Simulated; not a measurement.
**CH8B2Si: a spread of methods and bases**

How do the results and run time of CH8B2Si respond when the settings are drawn wide?

Method: the settings change from run to run; program: unnamed code, Gaussian basis.

**1. The molecule**

The structure was relaxed beforehand with PBE0-D4 in a triple-zeta def2 set.

SMILES `BB[SiH2]C`, 12 atoms, charge 0, spin multiplicity 1.

Atoms are counted from 1 here; the program's logs count them from 0.

Bond lengths: B1–B2 1.605 Å, B1–H5 1.201 Å, B1–H6 1.202 Å, B2–Si3 2.029 Å, B2–H7 1.197 Å, Si3–C4 1.879 Å, Si3–H8 1.495 Å, Si3–H9 1.491 Å, C4–H10 1.092 Å, C4–H11 1.092 Å, C4–H12 1.092 Å. Angles: B2–B1–H5 122.8°, B2–B1–H6 120.8°, H5–B1–H6 116.0°, B1–B2–Si3 115.0°, B1–B2–H7 129.8°, Si3–B2–H7 115.2°, B2–Si3–C4 111.8°, B2–Si3–H8 105.0°, B2–Si3–H9 113.2°, C4–Si3–H8 110.4°, C4–Si3–H9 109.4°, H8–Si3–H9 106.8°, Si3–C4–H10 110.6°, Si3–C4–H11 110.5°, Si3–C4–H12 110.9°, H10–C4–H11 108.5°, H10–C4–H12 108.2°, H11–C4–H12 108.0°.

As a file:

```xyz
12
CH8B2Si
B    -1.7719    1.6075   -0.5930
B    -1.0644    0.1817   -0.7982
Si    0.1211   -0.4158    0.7363
C     1.8070   -0.9855    0.1343
H    -2.8064    1.7412    0.0018
H    -1.2202    2.6226   -0.9255
H    -1.1326   -0.5822   -1.7175
H    -0.6145   -1.5492    1.3759
H     0.2975    0.6292    1.7851
H     1.7034   -1.7939   -0.5922
H     2.4106   -1.3456    0.9705
H     2.3473   -0.1652   -0.3434
```

**2. wB97/pcseg-2**

This run has atoms shaken by 0.08 Å.

The input, in.yaml:

```yaml
crystal:
  periodic: [false, false, false]
  atoms:
    - {symbol: B, position_ang: [-1.794735, 1.615049, -0.634185]}
    - {symbol: B, position_ang: [-1.102121, 0.264648, -0.917995]}
    - {symbol: Si, position_ang: [0.024510, -0.313444, 0.888458]}
    - {symbol: C, position_ang: [1.627511, -1.032537, -0.087325]}
    - {symbol: H, position_ang: [-2.950480, 1.686791, 0.047792]}
    - {symbol: H, position_ang: [-1.358542, 2.611891, -0.719186]}
    - {symbol: H, position_ang: [-1.118926, -0.589202, -1.618222]}
    - {symbol: H, position_ang: [-0.525590, -1.514380, 1.383639]}
    - {symbol: H, position_ang: [0.333205, 0.486825, 1.749730]}
    - {symbol: H, position_ang: [1.622014, -1.807544, -0.558148]}
    - {symbol: H, position_ang: [2.391860, -1.337705, 0.871406]}
    - {symbol: H, position_ang: [2.430594, -0.022101, -0.342569]}
basis:
  gaussian: {orbitals: pcseg-2}
hamiltonian: {xc: {name: wB97}}
output: {forces: true}
```

The run is started by

```console
$ dft run in.yaml --threads 2 --pin off --events-out ev --progress --plain --max-ram 4352MiB
```

Output:

```text
Functional definition: wB97
  name "wB97"
  cite "Chai & Head-Gordon, J. Chem. Phys. 128, 084106 (2008) doi:10.1063/1.2834918"
  cite "Becke, J. Chem. Phys. 107, 8554 (1997) doi:10.1063/1.475007"
  parameter omega = 0.4/bohr
  parameter cx1 = 1.13116
  parameter cx2 = -2.74915
  parameter cx3 = 12.0900
  parameter cx4 = -5.71642
  parameter css1 = -2.55352
  parameter css2 = 11.8926
  parameter css3 = -26.9452
  parameter css4 = 17.0927
  parameter cos1 = 3.99051
  parameter cos2 = -17.0066
  parameter cos3 = 1.07292
  parameter cos4 = 8.88211
  # The coefficients of nought are those of the uniform gas.
  exchange = spin_sum(e_x_unif_sr(omega)*poly(b97_u_x, 1, cx1, cx2, cx3, cx4)) + exact_x_lr(omega)
  correlation = spin_sum(e_c_pw_same_spin*poly(b97_u_same, 1, css1, css2, css3, css4))
      + integral(e_c_pw_opposite_spin*poly(b97_u_opposite, 1, cos1, cos2, cos3, cos4))
1190 factors; their error is unknown
421 factors; integrals over basis functions are off by at most 2.9e-5 eV
mean field evaluation 1: about -10389.0442 eV, gradient 3.5e1 eV
mean field evaluation 2: about -10390.9621 eV, gradient 2.4e1 eV
mean field evaluation 4: about -10392.4422 eV, gradient 9.5e-1 eV
mean field evaluation 8: about -10392.3637 eV, gradient 6.2e-1 eV
mean field evaluation 16: about -10392.3642 eV, gradient 4.9e-5 eV
mean field -10392.36423903 eV, -381.9123415870 hartree, gradient 6.0e-5 eV, S^2 0.000000; 0 other end points of the search recorded, 0 dependent functions left out
the calculation of the forces begins
reference -10392.36422174 eV, -381.9123409513 hartree; 19, 19 occupied and 217, 217 virtual orbitals, 1190 factors
Total energy: -10392.36422174 eV, -381.9123409513 hartree
Atom 0 at    -1.794735     1.615049    -0.634185 Å, force    -3.550553    -1.008050     1.849183 eV/Å
Atom 1 at    -1.102121     0.264648    -0.917995 Å, force     0.466865     0.176106     2.928530 eV/Å
Atom 2 at     0.024510    -0.313444     0.888458 Å, force    -0.722944    -5.645253    -9.805730 eV/Å
Atom 3 at     1.627511    -1.032537    -0.087325 Å, force     4.330541    12.548681    10.427504 eV/Å
Atom 4 at    -2.950480     1.686791     0.047792 Å, force     1.901664    -0.496672    -1.220933 eV/Å
Atom 5 at    -1.358542     2.611891    -0.719186 Å, force     1.427189     2.972576    -0.407518 eV/Å
Atom 6 at    -1.118926    -0.589202    -1.618222 Å, force     0.157304    -1.924515    -1.762776 eV/Å
Atom 7 at    -0.525590    -1.514380     1.383639 Å, force    -0.970532    -1.081512     0.813114 eV/Å
Atom 8 at     0.333205     0.486825     1.749730 Å, force     2.235532     5.920705     6.238804 eV/Å
Atom 9 at     1.622014    -1.807544    -0.558148 Å, force    -0.275440    -8.599159    -6.562400 eV/Å
Atom 10 at     2.391860    -1.337705     0.871406 Å, force    -2.236498     0.494072    -2.171128 eV/Å
Atom 11 at     2.430594    -0.022101    -0.342569 Å, force    -2.763129    -3.356978    -0.326650 eV/Å
Dipole moment:     0.148413    -0.043824     0.091810 e Å
```

Run time: 12 s. Hardware: 2 threads of Arm Neoverse V1, shared host.

Largest force 16.881 eV/Å, dipole 0.86 D.

**3. B97/6-31++G****

Options: unrestricted orbitals, density fitting with cc-pVTZ-jkfit, a grid of angular degree 47, high accuracy.

The input, in.yaml:

```yaml
crystal:
  periodic: [false, false, false]
  atoms:
    - {symbol: B, position_ang: [-1.771937, 1.607525, -0.593044]}
    - {symbol: B, position_ang: [-1.064409, 0.181750, -0.798224]}
    - {symbol: Si, position_ang: [0.121113, -0.415779, 0.736268]}
    - {symbol: C, position_ang: [1.807015, -0.985485, 0.134335]}
    - {symbol: H, position_ang: [-2.806427, 1.741204, 0.001796]}
    - {symbol: H, position_ang: [-1.220216, 2.622640, -0.925538]}
    - {symbol: H, position_ang: [-1.132577, -0.582170, -1.717522]}
    - {symbol: H, position_ang: [-0.614488, -1.549216, 1.375920]}
    - {symbol: H, position_ang: [0.297542, 0.629187, 1.785066]}
    - {symbol: H, position_ang: [1.703411, -1.793931, -0.592159]}
    - {symbol: H, position_ang: [2.410605, -1.345627, 0.970464]}
    - {symbol: H, position_ang: [2.347268, -0.165199, -0.343365]}
basis:
  gaussian: {orbitals: "6-31++G**", fitting: {mean_field: cc-pVTZ-jkfit}, final_grid: {core_spheres: 20, valence_spheres: 16, degree: 47}}
magnetization: {spin_polarized: true, initial_magnetization: 0}
hamiltonian: {xc: {name: B97}}
accuracy: high
output: {forces: true}
```

Same command.

Output:

```text
Functional definition: B97
  name "B97"
  cite "Becke, J. Chem. Phys. 107, 8554 (1997) doi:10.1063/1.475007"
  parameter cx = 0.1943
  parameter cx0 = 0.8094
  parameter cx1 = 0.5073
  parameter cx2 = 0.7481
  parameter css0 = 0.1737
  parameter css1 = 2.3487
  parameter css2 = -2.4868
  parameter cos0 = 0.9454
  parameter cos1 = 0.7471
  parameter cos2 = -4.5961
  exchange = spin_sum(e_x_unif_s*poly(b97_u_x, cx0, cx1, cx2)) + cx*exact_x
  correlation = spin_sum(e_c_pw_same_spin*poly(b97_u_same, css0, css1, css2))
      + integral(e_c_pw_opposite_spin*poly(b97_u_opposite, cos0, cos1, cos2))
598 factors; integrals over basis functions are off by at most 1.8e-1 eV
mean field evaluation 1: about -10386.0996 eV, gradient 3.9e1 eV
mean field evaluation 2: about -10383.7426 eV, gradient 4.3e1 eV
mean field evaluation 4: about -10394.2668 eV, gradient 1.8e0 eV
mean field evaluation 8: about -10394.2882 eV, gradient 6.4e-2 eV
mean field evaluation 16: about -10394.2882 eV, gradient 7.4e-6 eV
mean field -10394.28821799 eV, -381.9830465097 hartree, gradient 4.2e-8 eV, S^2 0.000000; 0 other end points of the search recorded, 0 dependent functions left out
the calculation of the forces begins
reference -10394.28822264 eV, -381.9830466804 hartree; 19, 19 occupied and 109, 109 virtual orbitals, 598 factors
Total energy: -10394.28822264 eV, -381.9830466804 hartree
Atom 0 at    -1.771937     1.607525    -0.593044 Å, force    -0.165174     0.280669     0.000299 eV/Å
Atom 1 at    -1.064409     0.181750    -0.798224 Å, force     0.040994    -0.226527    -0.150293 eV/Å
Atom 2 at     0.121113    -0.415779     0.736268 Å, force    -0.202109     0.033392     0.203698 eV/Å
Atom 3 at     1.807015    -0.985485     0.134335 Å, force     0.131156    -0.046358    -0.023991 eV/Å
Atom 4 at    -2.806427     1.741204     0.001796 Å, force    -0.031222     0.021729     0.018811 eV/Å
Atom 5 at    -1.220216     2.622640    -0.925538 Å, force     0.006093     0.044875    -0.001164 eV/Å
Atom 6 at    -1.132577    -0.582170    -1.717522 Å, force    -0.007686    -0.020930    -0.033539 eV/Å
Atom 7 at    -0.614488    -1.549216     1.375920 Å, force    -0.000847    -0.026774     0.028811 eV/Å
Atom 8 at     0.297542     0.629187     1.785066 Å, force     0.006828     0.017622     0.032672 eV/Å
Atom 9 at     1.703411    -1.793931    -0.592159 Å, force     0.011910    -0.118915    -0.104133 eV/Å
Atom 10 at     2.410605    -1.345627     0.970464 Å, force     0.108536    -0.058171     0.099686 eV/Å
Atom 11 at     2.347268    -0.165199    -0.343365 Å, force     0.101520     0.099386    -0.070857 eV/Å
Dipole moment:     0.159923    -0.099842    -0.086921 e Å
```

Run time: 8.5 s. Hardware: 2 threads of Arm Neoverse V1, shared host.

Largest force 0.326 eV/Å, dipole 1.00 D, ⟨S²⟩ 0.000.

**4. wB97X/aug-cc-pVDZ**

This run has unrestricted orbitals, atoms shaken by 0.08 Å, a grid of angular degree 11.

The input, in.yaml:

```yaml
crystal:
  periodic: [false, false, false]
  atoms:
    - {symbol: B, position_ang: [-1.648592, 1.647435, -0.685634]}
    - {symbol: B, position_ang: [-0.978275, 0.109868, -0.662754]}
    - {symbol: Si, position_ang: [0.154006, -0.413537, 0.928471]}
    - {symbol: C, position_ang: [1.803438, -0.892574, 0.139949]}
    - {symbol: H, position_ang: [-2.958243, 1.845626, -0.096945]}
    - {symbol: H, position_ang: [-1.163477, 2.603516, -0.959852]}
    - {symbol: H, position_ang: [-1.109991, -0.629310, -1.799558]}
    - {symbol: H, position_ang: [-0.901849, -1.542404, 1.416246]}
    - {symbol: H, position_ang: [0.340571, 0.617231, 1.778942]}
    - {symbol: H, position_ang: [1.727020, -1.802596, -0.718726]}
    - {symbol: H, position_ang: [2.300105, -1.356558, 1.008851]}
    - {symbol: H, position_ang: [2.404847, -0.140450, -0.277754]}
basis:
  gaussian: {orbitals: aug-cc-pVDZ, final_grid: {core_spheres: 5, valence_spheres: 4, degree: 11}}
magnetization: {spin_polarized: true, initial_magnetization: 0}
hamiltonian: {xc: {name: wB97X}}
output: {forces: true}
```

Launched as before.

Output:

```text
Functional definition: wB97X
  name "wB97X"
  cite "Chai & Head-Gordon, J. Chem. Phys. 128, 084106 (2008) doi:10.1063/1.2834918"
  cite "Becke, J. Chem. Phys. 107, 8554 (1997) doi:10.1063/1.475007"
  parameter omega = 0.3/bohr
  parameter cx = 0.157706
  parameter cx1 = 0.726479
  parameter cx2 = 1.04760
  parameter cx3 = -5.70635
  parameter cx4 = 13.2794
  parameter css1 = -4.33879
  parameter css2 = 18.2308
  parameter css3 = -31.7430
  parameter css4 = 17.2901
  parameter cos1 = 2.37031
  parameter cos2 = -11.3995
  parameter cos3 = 6.58405
  parameter cos4 = -3.78132
  # The coefficients of nought are those of the uniform gas.
  exchange = spin_sum(e_x_unif_sr(omega)*poly(b97_u_x, 1 - cx, cx1, cx2, cx3, cx4)) + cx*exact_x_sr(omega)
      + exact_x_lr(omega)
  correlation = spin_sum(e_c_pw_same_spin*poly(b97_u_same, 1, css1, css2, css3, css4))
      + integral(e_c_pw_opposite_spin*poly(b97_u_opposite, 1, cos1, cos2, cos3, cos4))
1482 factors; their error is unknown
770 factors; integrals over basis functions are off by at most 5.6e-6 eV
mean field evaluation 1: about -10389.9189 eV, gradient 2.5e1 eV
mean field evaluation 2: about -10391.8575 eV, gradient 1.7e1 eV
mean field evaluation 4: about -10393.4703 eV, gradient 5.9e-1 eV
mean field evaluation 8: about -10393.4721 eV, gradient 1.4e-1 eV
mean field evaluation 16: about -10393.4723 eV, gradient 1.2e-4 eV
mean field -10393.47227893 eV, -381.9530613020 hartree, gradient 4.0e-5 eV, S^2 0.000000; 0 other end points of the search recorded, 0 dependent functions left out
the calculation of the forces begins
reference -10393.47219479 eV, -381.9530582102 hartree; 19, 19 occupied and 149, 149 virtual orbitals, 1482 factors
Total energy: -10393.47219479 eV, -381.9530582102 hartree
Atom 0 at    -1.648592     1.647435    -0.685634 Å, force    -3.781815    -2.699040     2.229763 eV/Å
Atom 1 at    -0.978275     0.109868    -0.662754 Å, force    -0.704538     0.322911    -2.339182 eV/Å
Atom 2 at     0.154006    -0.413537     0.928471 Å, force    -2.162738    -3.200099    -3.538046 eV/Å
Atom 3 at     1.803438    -0.892574     0.139949 Å, force    -1.231246    -4.673309    -0.594163 eV/Å
Atom 4 at    -2.958243     1.845626    -0.096945 Å, force     2.663750    -0.540901    -1.244933 eV/Å
Atom 5 at    -1.163477     2.603516    -0.959852 Å, force     1.382968     2.483225    -0.895117 eV/Å
Atom 6 at    -1.109991    -0.629310    -1.799558 Å, force     0.311034     1.028843     2.230189 eV/Å
Atom 7 at    -0.901849    -1.542404     1.416246 Å, force     1.603876     0.859144     0.021964 eV/Å
Atom 8 at     0.340571     0.617231     1.778942 Å, force     0.429881     2.430194     2.538107 eV/Å
Atom 9 at     1.727020    -1.802596    -0.718726 Å, force    -0.025520     2.495207     2.426632 eV/Å
Atom 10 at     2.300105    -1.356558     1.008851 Å, force     0.733814    -0.027537    -0.387270 eV/Å
Atom 11 at     2.404847    -0.140450    -0.277754 Å, force     0.780534     1.521363    -0.447944 eV/Å
Dipole moment:     0.326830    -0.076937     0.070893 e Å
```

Wall time 9 s (2 threads of Arm Neoverse V1, shared host); peak memory 0.63 GiB.

Largest force 5.238 eV/Å, dipole 1.65 D, ⟨S²⟩ 0.000.

**5. B2PLYP/def2-mTZVPP**

The input, in.yaml:

```yaml
crystal:
  periodic: [false, false, false]
  atoms:
    - {symbol: B, position_ang: [-1.771937, 1.607525, -0.593044]}
    - {symbol: B, position_ang: [-1.064409, 0.181750, -0.798224]}
    - {symbol: Si, position_ang: [0.121113, -0.415779, 0.736268]}
    - {symbol: C, position_ang: [1.807015, -0.985485, 0.134335]}
    - {symbol: H, position_ang: [-2.806427, 1.741204, 0.001796]}
    - {symbol: H, position_ang: [-1.220216, 2.622640, -0.925538]}
    - {symbol: H, position_ang: [-1.132577, -0.582170, -1.717522]}
    - {symbol: H, position_ang: [-0.614488, -1.549216, 1.375920]}
    - {symbol: H, position_ang: [0.297542, 0.629187, 1.785066]}
    - {symbol: H, position_ang: [1.703411, -1.793931, -0.592159]}
    - {symbol: H, position_ang: [2.410605, -1.345627, 0.970464]}
    - {symbol: H, position_ang: [2.347268, -0.165199, -0.343365]}
basis:
  gaussian: {orbitals: def2-mTZVPP}
hamiltonian: {xc: {name: B2PLYP}}
output: {forces: true}
```

The command is unchanged.

Output:

```text
Functional definition: B2PLYP
  name "B2PLYP"
  cite "Grimme, J. Chem. Phys. 124, 034108 (2006) doi:10.1063/1.2148954"
  cite "Becke, Phys. Rev. A 38, 3098 (1988) doi:10.1103/PhysRevA.38.3098"
  cite "Lee, Yang & Parr, Phys. Rev. B 37, 785 (1988) doi:10.1103/PhysRevB.37.785"
  parameter a = 0.53
  parameter c = 0.27
  exchange = (1 - a)*b88_x + a*exact_x
  correlation = (1 - c)*lyp_c + c*(mp2_os + mp2_ss)
1167 factors; integrals over basis functions are off by at most 1.2e-3 eV
mean field evaluation 1: about -10383.0190 eV, gradient 3.6e1 eV
mean field evaluation 2: about -10383.0348 eV, gradient 3.6e1 eV
mean field evaluation 4: about -10386.3294 eV, gradient 2.7e0 eV
mean field evaluation 8: about -10386.3534 eV, gradient 3.3e-2 eV
mean field evaluation 16: about -10386.3534 eV, gradient 1.8e-5 eV
mean field -10386.35340256 eV, -381.6914474208 hartree, gradient 6.2e-6 eV, S^2 0.000000; 0 other end points of the search recorded, 0 dependent functions left out
8 core orbitals not correlated: weight in the atoms' cores, before any rotation towards them, 1.000 or more for the frozen orbitals, at most 0.000 for the correlated occupied ones
reference -10386.35360064 eV, -381.6914547003 hartree; 11, 11 occupied and 105, 105 virtual orbitals, 1167 factors
second order -14.25722128 eV of doubles, -0.00000000 eV of singles
the calculation of the forces begins
Total energy: -10390.20305039 eV, -381.8329193692 hartree
Atom 0 at    -1.771937     1.607525    -0.593044 Å, force    -0.158304     0.291438     0.011887 eV/Å
Atom 1 at    -1.064409     0.181750    -0.798224 Å, force     0.046927    -0.187915    -0.132816 eV/Å
Atom 2 at     0.121113    -0.415779     0.736268 Å, force    -0.177454    -0.019887     0.264441 eV/Å
Atom 3 at     1.807015    -0.985485     0.134335 Å, force     0.167655    -0.052529    -0.034714 eV/Å
Atom 4 at    -2.806427     1.741204     0.001796 Å, force     0.148768    -0.023797    -0.087122 eV/Å
Atom 5 at    -1.220216     2.622640    -0.925538 Å, force    -0.078887    -0.145642     0.045506 eV/Å
Atom 6 at    -1.132577    -0.582170    -1.717522 Å, force    -0.015902     0.127353     0.110515 eV/Å
Atom 7 at    -0.614488    -1.549216     1.375920 Å, force     0.097700     0.128948    -0.057688 eV/Å
Atom 8 at     0.297542     0.629187     1.785066 Å, force    -0.019337    -0.118407    -0.119408 eV/Å
Atom 9 at     1.703411    -1.793931    -0.592159 Å, force     0.022659     0.041495     0.039366 eV/Å
Atom 10 at     2.410605    -1.345627     0.970464 Å, force    -0.018495     0.013794    -0.061356 eV/Å
Atom 11 at     2.347268    -0.165199    -0.343365 Å, force    -0.015330    -0.054851     0.021388 eV/Å
Dipole moment:     0.153305    -0.096972    -0.077596 e Å
```

It took 8 s on 2 threads of Arm Neoverse V1, shared host.

Largest force 0.332 eV/Å, dipole 0.95 D.

**6. LC-wPBE/aug-cc-pVTZ**

This run has charge +1, multiplicity 2, finite nuclei.

in.yaml: that of step 5 with these lines changed.

```diff
@@ -16,4 +16,6 @@
 basis:
-  gaussian: {orbitals: def2-mTZVPP}
-hamiltonian: {xc: {name: B2PLYP}}
+  gaussian: {orbitals: aug-cc-pVTZ, nuclear_model: gaussian}
+total_charge: 1
+magnetization: {spin_polarized: true, initial_magnetization: 1}
+hamiltonian: {xc: {name: LC-wPBE}}
 output: {forces: true}
```

Launched as before.

Output:

```text
Functional definition: LC-wPBE
  name "LC-wPBE"
  cite "Vydrov & Scuseria, J. Chem. Phys. 125, 234109 (2006) doi:10.1063/1.2409292"
  cite "Heyd & Scuseria, J. Chem. Phys. 120, 7274 (2004) doi:10.1063/1.1668634"
  cite "Ernzerhof & Perdew, J. Chem. Phys. 109, 3313 (1998) doi:10.1063/1.476928"
  cite "Perdew, Burke & Ernzerhof, Phys. Rev. Lett. 77, 3865 (1996) doi:10.1103/PhysRevLett.77.3865"
  parent pbe
  parameter omega = 0.4/bohr
  exchange = pbe_x_sr(omega) + exact_x_lr(omega)
  correlation = pbe_c
1513 factors; their error is unknown
922 factors; integrals over basis functions are off by at most 2.6e-5 eV
mean field evaluation 1: about -10377.1577 eV, gradient 3.5e1 eV
mean field evaluation 2: about -10380.0938 eV, gradient 2.4e1 eV
mean field evaluation 4: about -10383.0202 eV, gradient 8.7e-1 eV
mean field evaluation 8: about -10383.0434 eV, gradient 1.1e-1 eV
mean field evaluation 16: about -10383.0021 eV, gradient 2.3e-3 eV
mean field -10383.00210505 eV, -381.5682895088 hartree, gradient 5.7e-5 eV, S^2 0.765056; 2 other end points of the search recorded, 0 dependent functions left out
the calculation of the forces begins
reference -10383.00210505 eV, -381.5682895092 hartree; 19, 18 occupied and 353, 354 virtual orbitals, 1513 factors
Total energy: -10383.00210505 eV, -381.5682895092 hartree
Atom 0 at    -1.771937     1.607525    -0.593044 Å, force    -0.252697     1.940362     1.471718 eV/Å
Atom 1 at    -1.064409     0.181750    -0.798224 Å, force    -0.684375    -1.228583    -2.395083 eV/Å
Atom 2 at     0.121113    -0.415779     0.736268 Å, force     2.252095    -0.580931     3.020044 eV/Å
Atom 3 at     1.807015    -0.985485     0.134335 Å, force    -0.512513     0.369444    -1.234604 eV/Å
Atom 4 at    -2.806427     1.741204     0.001796 Å, force     0.082074    -0.461248    -0.302866 eV/Å
Atom 5 at    -1.220216     2.622640    -0.925538 Å, force     0.076186    -0.464148    -0.304960 eV/Å
Atom 6 at    -1.132577    -0.582170    -1.717522 Å, force     0.151840     0.036630     0.316699 eV/Å
Atom 7 at    -0.614488    -1.549216     1.375920 Å, force    -0.550851     0.208818    -0.594859 eV/Å
Atom 8 at     0.297542     0.629187     1.785066 Å, force    -0.325804     0.145281    -0.419817 eV/Å
Atom 9 at     1.703411    -1.793931    -0.592159 Å, force     0.084780     0.030686     0.065856 eV/Å
Atom 10 at     2.410605    -1.345627     0.970464 Å, force    -0.361448     0.101975     0.320183 eV/Å
Atom 11 at     2.347268    -0.165199    -0.343365 Å, force     0.040715    -0.098286     0.057688 eV/Å
Dipole moment:    -0.345025     0.161639    -0.307936 e Å
```

Run time: 30 s. Hardware: 2 threads of Arm Neoverse V1, shared host; peak memory 1.4 GiB.

Largest force 3.812 eV/Å, ⟨S²⟩ 0.765.

(Part 1 of 2 ends here.)
